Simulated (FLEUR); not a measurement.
## Si under changes of volume

One of the cells (21.259 Å³/atom); the others are scaled copies at fixed shape and fractional positions:

```
Si
1.0
    -3.32544    3.32544    1.92239
     3.32544   -3.32544    1.92239
     3.32544    3.32544   -1.92239
Si
4
Direct
  0.82120 0.17880 0.00000
  0.17880 0.82120 0.00000
  0.82120 0.82120 0.64240
  0.17880 0.17880 0.35760
```

This isn't the form of Si at room conditions, which is diamond.

| Quantity | Value |
| --- | --- |
| Program | FLEUR MaX-R8.1 (later development tree) |
| Functional | r2SCAN |
| Potentials or basis | all-electron |
| Basis | FLAPW |
| Kmax | 4.92 1/bohr |
| k mesh | 8 × 8 × 8 |
| Occupations | fermi-dirac, width 0.05 eV |
| Spin | no spin polarisation |

```csv
volume (Å³/atom),energy over the lowest point (meV/atom),gap on the mesh (eV)
19.983,24.97,0.23
20.409,?,?
21.259,0.00,0.44
22.109,8.10,0.47
22.534,18.17,0.47
```

Question: What does the run at 20.409 Å³/atom give?

Answer: Energy over the lowest point 10.97 meV/atom; gap on the mesh 0.30 eV.

Worked out: A Birch-Murnaghan fit of order 2 (a polynomial in V^(-2/3)) to the other rows has its minimum at 21.30 Å³/atom with B0 = V·E''(V) = 89 GPa at fixed shape and positions, which overstates the stiffness. It gives 10.99 meV/atom at 20.409 Å³/atom, against the run's 10.97. A parabola through the other rows of the gap, of slope 3.81 eV per unit of ln V there, gives 0.32 eV, against the run's 0.30.

Energies are extrapolated to zero smearing.

Caveats: the meta-GGA is that of a development version, with a GGA for the radial functions and cores and without core tails.

A mesh can miss the band edges.

Time and hardware: 5 timed runs behind this (r2SCAN equation of state; inputs of 4 atoms) took 7.8 to 9.7 min of wall time each (median 8.5 min), on one thread of Intel Xeon at 2.7 GHz. Launch command: `inpgen -f crystal.txt -profile fastHighL; fleur_MPI`. The hosts were shared with other jobs.
